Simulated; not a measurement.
**N₂ on a SrCl₂(111) slab cut from the Fm-3m phase: a line through a two-coordinate scan**

One line of a two-coordinate grid on N₂ on a SrCl₂(111) slab cut from the Fm-3m phase (6 atoms of substrate and one adsorbate in a 1 × 1 cell): position of N7 along the first surface vector, from above Cl6 is varied, at position of N7 along the second surface vector, from above Cl6 = 0.222.

Method: DFT PBE+D3(BJ), scalar-relativistic, plane waves, PAW.

8 further runs of the same task are left out: 8 set aside as unsound or not needed.

## Step 1: The structure to begin with

It takes space group P1 (No. 1, triclinic). The conventional cell has a = 4.920 Å, b = 4.920 Å, c = 24.607 Å, α = 90.00°, β = 90.00°, γ = 120.00°. Cl (site symmetry 1) is surrounded by 3 Sr at 3.01 Å. Sr (site symmetry 1) is surrounded by 7 Cl at 2.98 to 3.01 Å. Around Cl (site symmetry 1) lie 4 Sr at 2.98 to 3.01 Å. Sr (site symmetry 1) is surrounded by 7 Cl at 2.98 to 3.05 Å. Cl (site symmetry 1) is surrounded by 3 Sr at 3.05 Å and 1 N at 3.10 Å. N (site symmetry 1) has 1 N at 1.10 Å as nearest neighbours.

Structure file:

```cif
data_structure
_symmetry_space_group_name_H-M 'P 1'
_symmetry_Int_Tables_number 1
_cell_length_a 4.9195
_cell_length_b 4.9195
_cell_length_c 24.6068
_cell_angle_alpha 90.000
_cell_angle_beta 90.000
_cell_angle_gamma 120.000
_cell_volume 515.74
loop_
_atom_site_label
_atom_site_type_symbol
_atom_site_fract_x
_atom_site_fract_y
_atom_site_fract_z
_atom_site_occupancy
Cl1 Cl 0.00000 0.00000 0.16256 1
Sr1 Sr 0.66667 0.33333 0.20337 1
Cl2 Cl 0.33333 0.66667 0.24418 1
Cl3 Cl 0.66667 0.33333 0.32457 1
Sr2 Sr 0.33333 0.66667 0.36543 1
Cl4 Cl 0.00000 0.00000 0.41073 1
N1 N 0.00000 0.22222 0.52858 1
N2 N 0.00000 0.22222 0.57329 1
```

This is the geometry of the first run shown, built on a cell relaxed beforehand with the same method.

## Step 2: Plan of the line

Atoms count from 1 in the order of the input.

N2 is moved over the surface cell at a fixed height above a rigid substrate; the origin of the map has the adsorbate above Cl6; the height is held at 2.90 Å.

First coordinate, position of N7 along the first surface vector, from above Cl6: 9 values from 0.000 to 0.889, periodic. Second coordinate, position of N7 along the second surface vector, from above Cl6: 9 values from 0.000 to 0.889, periodic.

Nothing else is relaxed. Points are written as (first, second).

The two vectors of the plane (Å): (4.920, 0.000, 0.000); (-2.460, 4.260, 0.000).

## Step 3: Grid point (0/9, 2/9) of the map's two axes

The cell repeats along c, and a dipole correction in the vacuum removes the field between the copies.

Contents of input.yaml:

```yaml
crystal:
  lattice:
    - [4.9195063098, 0.0, 0.0]
    - [-2.4597531549, 4.2604174384, 0.0]
    - [0.0, 0.0, 24.6067520264]
  atoms:
    - { symbol: Cl, position: [0.0, 0.0, 0.1625570086] }
    - { symbol: Sr, position: [0.6666666667, 0.3333333333, 0.20336654] }
    - { symbol: Cl, position: [0.3333333333, 0.6666666667, 0.2441760714] }
    - { symbol: Cl, position: [0.6666666667, 0.3333333333, 0.3245665311] }
    - { symbol: Sr, position: [0.3333333333, 0.6666666667, 0.3654342782] }
    - { symbol: Cl, position: [0.0, 0.0, 0.4107308439] }
    - { symbol: "N", position: [0.0, 0.2222222222, 0.5285846752] }
    - { symbol: "N", position: [0.0, 0.2222222222, 0.5732878525] }
basis:
  ecutwfc: 420
kpoints:
  mp_grid: { grid: [6, 6, 1] }
hamiltonian:
  xc: pbe
  dispersion: d3bj
scf:
  occupations: { method: gaussian, width: 0.05 }
output:
  forces: true
  eigenvalues: true
efield:
  axis: 3
  dipole_correction: true
  ramp_width: 0.04
```

Started as:

```sh
$ dft run input.yaml --threads 1 --pin off --max-ram 3072MiB --backend cpu --events-out ev --progress --plain --runs-dir out
```

The log of the run (excerpt; [...] marks lines left out):

```text
Warning: RAYON_NUM_THREADS=1 ignored (pool sized by the plan → 1); use --threads N
[...]
Pseudopotentials: kind: paw
Pseudopotential: Cl, paw, valence charge 7, recommended cutoff 420 eV (normal), Cl.paw
Pseudopotential: Sr, paw, valence charge 10, recommended cutoff 420 eV (normal), Sr.paw
Pseudopotential: N, paw, valence charge 5, recommended cutoff 420 eV (normal), N.paw
Functional definition: PBE
[...]
Crystal: 8 atoms, lattice volume = 515.737 Å³
Basis set: ecut = 420 eV, 10121 PW (Γ), exchange–correlation on 72×72×360 points (8 copies of the dense FFT grid, shifted against one another)
Bands: 37, of which v1, the nominal top of the filled ones, is band 29 counted from 1 (28 counted from 0)
Symmetry: 1 space group operations
Space group: P1 (ITA 1), of the structure as read, at distance tolerance 8.0e-5 Å
k-points: 20 of 36 (time reversal used)
[...]
SCF iter   1: F=—  HF=-12190.064719 eV  |F-HF|=—  |Δ(HF+E_count)|=         —  Δρ=2.30e-3  dr2=6.67e-2  ethr=1.77e-3  p=-0.195 e·Å  D=-6.84e-2 V/Å  ΔV_dip=1.68 eV  dr2_dipole=1.47e-2  V_vac-E_F(+/−)=5.81/4.13 eV  ⟨swp⟩=15.6  Hψ=5773  notcnv=0
[...]
SCF iter   8: F=-12190.036078 eV  HF=-12190.036078 eV  |F-HF|=6.34e-9  |Δ(HF+E_count)|=   8.99e-8  Δρ=1.41e-6  dr2=5.24e-9  ethr=1.72e-10  p=-0.039 e·Å  D=-1.36e-2 V/Å  ΔV_dip=0.34 eV  dr2_dipole=1.99e-12  V_vac-E_F(+/−)=4.80/4.46 eV  ⟨swp⟩=18.9  Hψ=4306  notcnv=0
[...]
SCF converged after 8 iterations
Free energy (F): -12190.036078 eV
[...]
E sigma→0 (E₀):  -12190.036078 eV
Fermi energy:    -0.879041 eV
Dipole field:    D = -0.013642 V/Å  (p = -0.038881 e·Å, saw-weighted, corrected)
Work function:   Φ+ = 4.7998 eV   Φ− = 4.4641 eV
Levels:          The Fermi level and band energies are counted from a zero that moves with the ramp; work functions are not
[...]
--- Forces (eV/Å), atoms counted from 1 ---
  atom   1  Cl     0.00000505    -0.00001993    -0.22504267
  atom   2  Sr    -0.00001456    -0.00006787     0.19310710
  atom   3  Cl     0.00011850    -0.00034446     0.03185249
  atom   4  Cl     0.00152632    -0.00499342     0.00062962
  atom   5  Sr    -0.00660742     0.00100805    -0.01242849
  atom   6  Cl     0.06759345    -0.11392662    -0.21371325
  atom   7  N     -0.08872528     0.17381432    -0.16491146
  atom   8  N      0.02610378    -0.05547116     0.39051008
[...]
--- Band table (eV; the first three rows and the last of 20) ---
[...]
```

It took 38 s on 1 thread of Arm Neoverse V2, shared host; peak memory 0.66 GiB.

From the log: gap on the mesh 4.85 eV; ionisation potential 7.22 eV (top face), 6.89 eV (bottom face); electron affinity 2.37 eV (top face), 2.04 eV (bottom face); dipole along +c -0.039 e·Å per cell.

## Step 4: The same system, input altered

input.yaml: that of step 3 with these lines changed.

```diff
@@ -23,2 +23,4 @@
   occupations: { method: gaussian, width: 0.05 }
+  mixing: { algorithm: anderson, beta: 0.005, ndim: 1 }
+  max_iter: 50
 output:
```

Started as:

```sh
$ dft run input.yaml --threads 1 --pin off --max-ram 3072MiB --backend cpu --events-out ev --progress --plain --runs-dir out
```

The log of the run (excerpt; [...] marks lines left out):

```text
Warning: RAYON_NUM_THREADS=1 ignored (pool sized by the plan → 1); use --threads N
[...]
[... 5 set-up lines as earlier in the session ...]
[...]
Crystal: 8 atoms, lattice volume = 515.737 Å³
Basis set: ecut = 420 eV, 10121 PW (Γ), exchange–correlation on 72×72×360 points (8 copies of the dense FFT grid, shifted against one another)
Bands: 37, of which v1, the nominal top of the filled ones, is band 29 counted from 1 (28 counted from 0)
[... 2 set-up lines as earlier in the session ...]
k-points: 20 of 36 (time reversal used)
[...]
SCF converged after 39 iterations
Free energy (F): -12190.036078 eV
[...]
E sigma→0 (E₀):  -12190.036078 eV
Fermi energy:    -0.879116 eV
Dipole field:    D = -0.013673 V/Å  (p = -0.038969 e·Å, saw-weighted, corrected)
Work function:   Φ+ = 4.8001 eV   Φ− = 4.4637 eV
Levels:          The Fermi level and band energies are counted from a zero that moves with the ramp; work functions are not
[...]
--- Forces (eV/Å), atoms counted from 1 ---
  atom   1  Cl     0.00000503    -0.00001991    -0.22499887
  atom   2  Sr    -0.00001395    -0.00006817     0.19298274
  atom   3  Cl     0.00011796    -0.00034476     0.03197326
  atom   4  Cl     0.00152873    -0.00499371     0.00072291
  atom   5  Sr    -0.00660618     0.00100692    -0.01248856
  atom   6  Cl     0.06758879    -0.11391959    -0.21373946
  atom   7  N     -0.08871792     0.17380516    -0.16491691
  atom   8  N      0.02610730    -0.05547455     0.39051945
[...]
--- Band table (eV; the first three rows and the last of 20) ---
[...]
```

Wall time 3 min (1 thread of Arm Neoverse V2, shared host); peak memory 1 GiB.

## Step 5: A look at that input

The run converged and reported no error. That alone doesn't make the input a sound one.

The suspect setting: scf.mixing.algorithm is anderson; scf.mixing.beta is 0.005; scf.mixing.ndim is 1. What could go wrong: mixing too weak. The residual crept for many cycles and then fell at once, which so weak a step can't do by itself: the program changed its mixing. Several mixing settings were changed at once, so this run can't tell how much each is to blame.

The way back: delete scf.mixing.algorithm, scf.mixing.beta and scf.mixing.ndim (the default then holds).

```csv
run,ending,energy change,gap (eV),force (eV/Å),cycles,time
step 3,converged,0,4.85,0.40,8,38 s
altered,converged,0.0 meV/atom,4.85,0.40,39,3 min
```

Same state: the changed mixing leaves the energy within 0.5 meV/atom. Cost: 39 SCF cycles against 8, 3 min against 38 s.

## Step 6: The run at (1/9, 2/9) of the map's two axes

input.yaml: that of step 3 with these lines changed.

```diff
@@ -12,4 +12,4 @@
     - { symbol: Cl, position: [0.0, 0.0, 0.4107308439] }
-    - { symbol: "N", position: [0.0, 0.2222222222, 0.5285846752] }
-    - { symbol: "N", position: [0.0, 0.2222222222, 0.5732878525] }
+    - { symbol: "N", position: [0.1111111111, 0.2222222222, 0.5285846752] }
+    - { symbol: "N", position: [0.1111111111, 0.2222222222, 0.5732878525] }
 basis:
```

Started as:

```sh
$ dft run input.yaml --threads 1 --pin off --max-ram 3072MiB --backend cpu --events-out ev --progress --plain --runs-dir out
```

The log of the run (excerpt; [...] marks lines left out):

```text
Warning: RAYON_NUM_THREADS=1 ignored (pool sized by the plan → 1); use --threads N
[...]
[... 5 set-up lines as earlier in the session ...]
[...]
Crystal: 8 atoms, lattice volume = 515.737 Å³
Basis set: ecut = 420 eV, 10121 PW (Γ), exchange–correlation on 72×72×360 points (8 copies of the dense FFT grid, shifted against one another)
Bands: 37, of which v1, the nominal top of the filled ones, is band 29 counted from 1 (28 counted from 0)
Symmetry: 2 space group operations
Space group: Cm (ITA 8), of the structure as read, at distance tolerance 8.0e-5 Å
k-points: 13 of 36 (time reversal used)
[...]
SCF converged after 8 iterations
Free energy (F): -12190.017266 eV
[...]
E sigma→0 (E₀):  -12190.017266 eV
Fermi energy:    -0.861687 eV
Dipole field:    D = -0.013158 V/Å  (p = -0.037502 e·Å, saw-weighted, corrected)
Work function:   Φ+ = 4.7769 eV   Φ− = 4.4531 eV
Levels:          The Fermi level and band energies are counted from a zero that moves with the ramp; work functions are not
[...]
--- Forces (eV/Å), atoms counted from 1 ---
  atom   1  Cl     0.00000000    -0.00002506    -0.22506188
  atom   2  Sr     0.00000000    -0.00009240     0.19308716
  atom   3  Cl     0.00000000    -0.00043175     0.03202370
  atom   4  Cl     0.00000000    -0.00631310     0.00136633
  atom   5  Sr     0.00000000     0.00100786    -0.01811211
  atom   6  Cl     0.00000000    -0.13631250    -0.26882146
  atom   7  N      0.00000000     0.20782927    -0.11679283
  atom   8  N      0.00000000    -0.06566302     0.40228694
[...]
--- Band table (eV; the first three rows and the last of 13) ---
[...]
```

Run time: 25 s. Hardware: 1 thread of Arm Neoverse V2, shared host; peak memory 0.62 GiB.

This gives gap on the mesh 4.85 eV; ionisation potential 7.20 eV (top face), 6.88 eV (bottom face); electron affinity 2.35 eV (top face), 2.03 eV (bottom face); dipole along +c -0.038 e·Å per cell.

## Step 7: Point (4/9, 2/9) of the map's two axes

input.yaml: that of step 6 with these lines changed.

```diff
@@ -12,4 +12,4 @@
     - { symbol: Cl, position: [0.0, 0.0, 0.4107308439] }
-    - { symbol: "N", position: [0.1111111111, 0.2222222222, 0.5285846752] }
-    - { symbol: "N", position: [0.1111111111, 0.2222222222, 0.5732878525] }
+    - { symbol: "N", position: [0.4444444444, 0.2222222222, 0.5285846752] }
+    - { symbol: "N", position: [0.4444444444, 0.2222222222, 0.5732878525] }
 basis:
```

Started as:

```sh
$ dft run input.yaml --threads 1 --pin off --max-ram 3072MiB --backend cpu --events-out ev --progress --plain --runs-dir out
```

The log of the run:

```text
Warning: RAYON_NUM_THREADS=1 ignored (pool sized by the plan → 1); use --threads N
Engine: dft, aarch64-unknown-linux-gnu
[... 5 set-up lines as earlier in the session ...]
  parameter kappa = 0.804
  parameter beta = 0.06672455060314922
  exchange = pbe_x(kappa = kappa, mu = beta*pi^2/3)
  correlation = pbe_c(beta = beta)
Crystal: 8 atoms, lattice volume = 515.737 Å³
Basis set: ecut = 420 eV, 10121 PW (Γ), exchange–correlation on 72×72×360 points (8 copies of the dense FFT grid, shifted against one another)
Bands: 37, of which v1, the nominal top of the filled ones, is band 29 counted from 1 (28 counted from 0)
[... 2 set-up lines as earlier in the session ...]
k-points: 13 of 36 (time reversal used)
Non-local potential: Cl, projectors of the file, l = 0: 2, l = 1: 2, l = 2: 2
Non-local potential: Sr, projectors of the file, l = 0: 3, l = 1: 2, l = 2: 2
Non-local potential: N, projectors of the file, l = 0: 2, l = 1: 2, l = 2: 1
PAW form: soft (Blöchl's): semilocal exchange-correlation on the pseudo side does not see the compensation charge
PAW one-centre angular grid: Cl, 110 points (default); XC on 64 Gauss nodes
PAW one-centre angular grid: Sr, 110 points (default); XC on 64 Gauss nodes
PAW one-centre angular grid: N, 110 points (default); XC on 64 Gauss nodes
Initial density: superposition of atomic densities (neutral atoms: chi_scale 0, normalization atom), corrected by the library's trained network
Initial wavefunctions: pseudopotential atomic-orbital guess
Functional: x = pbe(κ = 0.804, μ = 0.2195149727645171), c = pbe(β = 0.06672455060314922)
SCF iter   1: F=—  HF=-12190.128649 eV  |F-HF|=—  |Δ(HF+E_count)|=         —  Δρ=2.26e-3  dr2=5.80e-2  ethr=1.77e-3  p=-0.177 e·Å  D=-6.21e-2 V/Å  ΔV_dip=1.53 eV  dr2_dipole=1.16e-2  V_vac-E_F(+/−)=5.70/4.17 eV  ⟨swp⟩=14.9  Hψ=3715  notcnv=0
efield: sawtooth ramp at fractional position 0.8479 (placed from the atoms, in the widest stretch of the axis that holds none; the zero of the levels goes with the place), width 0.0400; the density the first Hamiltonian is built on has a dipole p = -0.177 e·Å; the dipole correction subtracts the counter field D = -6.21e-2 V/Å, which shifts the + side's vacuum level by +1.53 eV against the − side's; the planar-averaged density in the ramp window peaks in size at 3.4e-5 e/Å³
preconditioner: auto → Resta (q_TF=auto, 1.896 Å⁻¹)  ε∞=1.8  [insulator: Δε(μ)=5.067 eV  Ē_g=12.872 eV  σ=0.050 eV  W_gap=1.00  n_scr=68 (ndim 8)  ℏωp=11.8 eV  f_vac=0.577  D(μ)=0.00/eV (n_scr^D=0)  ε∞_Penn≈1.8  vacuum switching on, ρ_ref=1.2e-2 e/Å³]
SCF iter   2: F=—  HF=-12190.112243 eV  |F-HF|=—  |Δ(HF+E_count)|=   1.64e-2  Δρ=1.02e-3  dr2=1.06e-2  ethr=9.99e-5  p=-0.093 e·Å  D=-3.25e-2 V/Å  ΔV_dip=0.80 eV  dr2_dipole=9.10e-4  V_vac-E_F(+/−)=5.09/4.29 eV  ⟨swp⟩=3.5  Hψ=962  notcnv=0  defer=22
SCF iter   3: F=—  HF=-12190.109478 eV  |F-HF|=—  |Δ(HF+E_count)|=   2.77e-3  Δρ=4.66e-4  dr2=1.22e-3  ethr=1.82e-5  p=-0.057 e·Å  D=-1.98e-2 V/Å  ΔV_dip=0.49 eV  dr2_dipole=2.22e-4  V_vac-E_F(+/−)=4.89/4.40 eV  ⟨swp⟩=3.4  Hψ=914  notcnv=0  defer=18
SCF iter   4: F=—  HF=-12190.109593 eV  |F-HF|=—  |Δ(HF+E_count)|=   1.16e-4  Δρ=5.08e-4  dr2=1.61e-3  ethr=2.10e-6  p=-0.039 e·Å  D=-1.36e-2 V/Å  ΔV_dip=0.33 eV  dr2_dipole=5.79e-5  V_vac-E_F(+/−)=4.82/4.48 eV  ⟨swp⟩=2.0  Hψ=818  notcnv=0  defer=18
SCF iter   5: F=—  HF=-12190.109299 eV  |F-HF|=—  |Δ(HF+E_count)|=   2.94e-4  Δρ=1.39e-4  dr2=8.85e-5  ethr=2.10e-6  p=-0.041 e·Å  D=-1.45e-2 V/Å  ΔV_dip=0.36 eV  dr2_dipole=8.76e-9  V_vac-E_F(+/−)=4.84/4.48 eV  ⟨swp⟩=2.0  Hψ=658  notcnv=0  defer=18
SCF iter   6: F=—  HF=-12190.109190 eV  |F-HF|=—  |Δ(HF+E_count)|=   1.09e-4  Δρ=3.07e-5  dr2=2.89e-6  ethr=1.53e-7  p=-0.042 e·Å  D=-1.46e-2 V/Å  ΔV_dip=0.36 eV  dr2_dipole=1.18e-8  V_vac-E_F(+/−)=4.83/4.47 eV  ⟨swp⟩=2.0  Hψ=676  notcnv=0  defer=18
SCF iter   7: F=—  HF=-12190.109192 eV  |F-HF|=—  |Δ(HF+E_count)|=   2.02e-6  Δρ=6.12e-6  dr2=1.20e-7  ethr=4.98e-9  p=-0.042 e·Å  D=-1.47e-2 V/Å  ΔV_dip=0.36 eV  dr2_dipole=4.54e-9  V_vac-E_F(+/−)=4.84/4.47 eV  ⟨swp⟩=2.0  Hψ=684  notcnv=0  defer=18
SCF iter   8: F=-12190.109192 eV  HF=-12190.109192 eV  |F-HF|=1.23e-8  |Δ(HF+E_count)|=   1.65e-7  Δρ=1.66e-6  dr2=6.07e-9  ethr=1.72e-10  p=-0.042 e·Å  D=-1.47e-2 V/Å  ΔV_dip=0.36 eV  dr2_dipole=1.18e-12  V_vac-E_F(+/−)=4.84/4.47 eV  ⟨swp⟩=18.3  Hψ=2792  notcnv=0
SCF 1 converged in 8 iterations: F = -12190.109192 eV  dr2 = 6.07e-9
SCF converged after 8 iterations
Free energy (F): -12190.109192 eV
Harris-Foulkes:  -12190.109192 eV  (|F-HF|=1.23e-8)
Internal energy: -12190.109192 eV  (E = F + TS)
E sigma→0 (E₀):  -12190.109192 eV
Fermi energy:    -0.907839 eV
Dipole field:    D = -0.014736 V/Å  (p = -0.042001 e·Å, saw-weighted, corrected)
Work function:   Φ+ = 4.8370 eV   Φ− = 4.4744 eV
Levels:          The Fermi level and band energies are counted from a zero that moves with the ramp; work functions are not
--- Per-component energies (eV) ---
  E_band       = -709.914040
  E_kinetic    = 1384.885035
  E_local      = -22034.573245  (includes V_loc(G=0)·N_el)
  E_nonlocal   = 613.400148
  E_hartree    = 10197.255872
  E_xc         = -891.898062
  E_vxc        = -959.751298  (∫ρ·V_xc dr)
  E_paw        = -8281.343097  (= ΣΔE_a)
  E_vpaw       = -107.609720  (= ΣTr[D̂ρ^β])
  E_aug_tail   = 0.000535  (compensation charges beyond the density's cutoff)
  E_efield     = 0.000309  (sawtooth field / dipole correction)
  E_vefield    = -0.778250  (∫n·V_field dr)
  E_ewald      = 6823.215216
  E_disp       = -1.051904  (pairwise vdW)
  E_smearing   = -0.000000  (= −TS)
  E_closure    = 0.000000  (closes the sum)
  Σ components = -12190.109192   (vs F -12190.109192, Δ=0.00e0)
--- Forces (eV/Å), atoms counted from 1 ---
  atom   1  Cl    -0.00000303    -0.00000175    -0.22496446
  atom   2  Sr     0.00001709     0.00000986     0.19321581
  atom   3  Cl    -0.00007675    -0.00004431     0.03130573
  atom   4  Cl    -0.00119759    -0.00069143    -0.00225435
  atom   5  Sr     0.00623657     0.00360068     0.01209404
  atom   6  Cl    -0.05136919    -0.02965801    -0.01607929
  atom   7  N      0.06933117     0.04002837    -0.32511862
  atom   8  N     -0.02293877    -0.01324370     0.33176020
  max |Σ_I F_I| component: 4.10e-5 eV/Å
--- Band table (eV; the first three rows and the last of 13) ---
  k-point 0: bands = ["-36.3021", "-36.2734", "-24.4816", "-18.5096", "-18.3461", "-18.2691", "-18.2690", "-18.2337", "-18.2332", "-16.3649", "-16.1037", "-15.6393", "-15.4897", "-9.8030", "-7.8698", "-7.8585", "-6.5879", "-5.2198", "-5.2193", "-5.1421", "-4.7938", "-4.7917", "-4.5302", "-3.9072", "-3.9061", "-3.8964", "-3.6448", "-3.6392", "-3.6232", "1.8193", "1.8291", "1.8670", "2.5052", "2.9478", "2.9545", "3.2589", "3.2962"]
  k-point 1: bands = ["-36.3016", "-36.2729", "-24.4811", "-18.4992", "-18.3650", "-18.3114", "-18.2828", "-18.2733", "-18.2371", "-16.2668", "-16.0339", "-15.6714", "-15.5061", "-9.7995", "-7.8863", "-7.8643", "-6.5753", "-5.2618", "-5.1905", "-5.1545", "-4.7523", "-4.7038", "-4.6270", "-4.0412", "-3.9690", "-3.8258", "-3.6568", "-3.6420", "-3.5277", "1.7334", "1.8301", "2.2175", "2.7006", "3.0398", "3.1147", "3.1207", "3.4588"]
  k-point 2: bands = ["-36.3005", "-36.2718", "-24.4803", "-18.5104", "-18.4439", "-18.3572", "-18.3172", "-18.2818", "-18.2448", "-16.1133", "-15.9637", "-15.6828", "-15.5015", "-9.7926", "-7.9215", "-7.8731", "-6.5517", "-5.5314", "-5.1531", "-5.1283", "-4.7946", "-4.6073", "-4.5103", "-4.0860", "-4.0716", "-3.7373", "-3.7233", "-3.6274", "-3.3899", "1.6030", "1.8029", "2.6232", "2.9272", "3.1159", "3.2609", "3.4543", "3.8308"]
  k-point 12: bands = ["-36.2999", "-36.2713", "-24.4799", "-18.5427", "-18.4810", "-18.3499", "-18.3282", "-18.2860", "-18.2490", "-16.0657", "-15.9715", "-15.6479", "-15.4756", "-9.7898", "-7.9296", "-7.8864", "-6.5419", "-5.7044", "-5.1205", "-5.0954", "-4.9096", "-4.5374", "-4.4016", "-4.1141", "-3.9128", "-3.8448", "-3.8064", "-3.5184", "-3.3776", "1.6067", "1.7785", "2.5035", "3.0600", "3.2663", "3.5522", "3.5869", "3.9685"]
```

Run time: 24 s. Hardware: 1 thread of Arm Neoverse V2, shared host; peak memory 0.63 GiB.

Read from this run: gap on the mesh 4.91 eV; ionisation potential 7.29 eV (top face), 6.93 eV (bottom face); electron affinity 2.38 eV (top face), 2.02 eV (bottom face); dipole along +c -0.042 e·Å per cell.

(Part 1 of 2 ends here.)
